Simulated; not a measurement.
**LiMg3 (P-6m2): frozen displacement of one atom, by script**

The task is a frozen displacement of one atom, for LiMg3 (P-6m2).

Computed with the Python package of the program. Level of theory: DFT PBEsol, plane waves, PAW.

**1. Starting point**

The structure is hexagonal, space group P-6m2 (No. 187). Conventional cell: a = 3.146 Å, b = 3.146 Å, c = 10.122 Å, α = 90.00°, β = 90.00°, γ = 120.00°. Li (site symmetry -6m2) is surrounded by 6 Mg at 3.05 Å and 6 Li at 3.15 Å. Around Mg (site symmetry -6m2) lie 12 Mg at 3.15 to 3.18 Å. Around Mg (site symmetry 3m) lie 3 Li at 3.05 Å and 9 Mg at 3.15 to 3.18 Å.

No structure file is read: the coordinates are typed or built in the script.

**2. The code**

The input, limg3_push.py:

```python
"""Energy and force of LiMg3 as one atom is pushed off its site."""

import logging
import sys
import warnings

import dft as az
import numpy as np

logging.basicConfig(stream=sys.stdout, format="%(name)s: %(message)s")
logger = logging.getLogger("dft_job")
logger.setLevel(logging.INFO)


def main() -> None:
    warnings.simplefilter("ignore", az.DeckWarning)

    vectors = np.array([
        [3.146174, 0.0, 0.0],
        [-1.573087, 2.724666, 0.0],
        [0.0, 0.0, 10.1216],
    ])
    cell = (
        az.Lattice.of(vectors)
        .atom("Li", (2 / 3, 1 / 3, 0.5))
        .atom("Mg", (2 / 3, 1 / 3, 0.0))
        .atom("Mg", (0.0, 0.0, 0.742565))
        .atom("Mg", (0.0, 0.0, 0.257435))
    )

    inverse = np.linalg.inv(np.array(cell.lattice.vectors))
    home = np.array(cell.sites[3].position)
    values = np.linspace(-0.02, 0.02, 5)
    energies, pulls = [], []
    for shift in values:
        moved = cell.move(3, to=home + shift * inverse[1])
        model = (
            moved.calculation()
            .occupations("Fermi-Dirac", width=0.1)
            .basis(450)
            .functional("pbesol")
            .scf(tolerance=1e-10)
            .kpoints(8, 8, 2)
            .forces()
        )
        summary = model.run(threads=1, backend="cpu").report
        energies.append(summary["free_energy_ev"])
        pulls.append(summary["forces_ev_ang"][3][1])

    # the force is minus the slope of the free energy
    logger.info("shift (A)   dE (eV)   force along y (eV/A)")
    for shift, e, f in zip(values, energies, pulls):
        logger.info(f"{shift:8.3f} {e - energies[2]:10.5f} {f:12.4f}")
    logger.info(f"stiffness from energies {2 * np.polyfit(values, energies, 2)[0]:.3f}, from forces {-np.polyfit(values, pulls, 1)[0]:.3f} eV/A^2")


if __name__ == "__main__":
    main()
```

**3. The run**

The run is started by

```
$ python limg3_push.py
```

Output:

```text
dft_job: shift (A)   dE (eV)   force along y (eV/A)
dft_job:   -0.020    0.00013       0.0129
dft_job:   -0.010    0.00003       0.0064
dft_job:    0.000    0.00000       0.0000
dft_job:    0.010    0.00003      -0.0063
dft_job:    0.020    0.00012      -0.0124
dft_job: stiffness from energies 0.632, from forces 0.632 eV/A^2
```

Wall time 28 s (1 thread of Arm Neoverse V1, shared host); peak memory 0.44 GiB.

**4. The engine's runs**

One row for each of the 5 runs:

```
run  shift of atom 4 from run 1 (Å)  energy from run 3 (meV/atom)  SCF cycles  CPU time (s)
  1                           0.000                          0.03           9           6.2
  2                           0.010                          0.01           9           6.1
  3                           0.020                          0.00           9           2.9
  4                           0.030                          0.01           9             6
  5                           0.040                          0.03           9           6.1
```

Energies are free energies F = E - TS of the smeared occupations. 

**5. Summary of results**

| quantity | value |
| --- | --- |
| runs compared | 5 |
| range of energy | 0.03 meV/atom |
| lowest point, shift of atom 4 from run 1 (Å) | 0.020 |

The curvature of the energy gives 0.632 eV/Å² and the slope of the force 0.632 eV/Å², a positive curvature. Caveats:
- For a metal this k-point mesh is coarse: on a finer one energies can move by several to tens of meV an atom and pressures by half a GPa or more, differences at one mesh by less.
- In a metal a curvature from energy changes of a few meV or less hangs on mesh and smearing, in size and even in sign.
- This cell is a computed structure, which may not be the phase found in nature.
- All periodic images of the atom move with it, so the curvature is one diagonal element of the zone-centre force constants and no normal mode; a positive value doesn't exclude soft modes in which several atoms move.
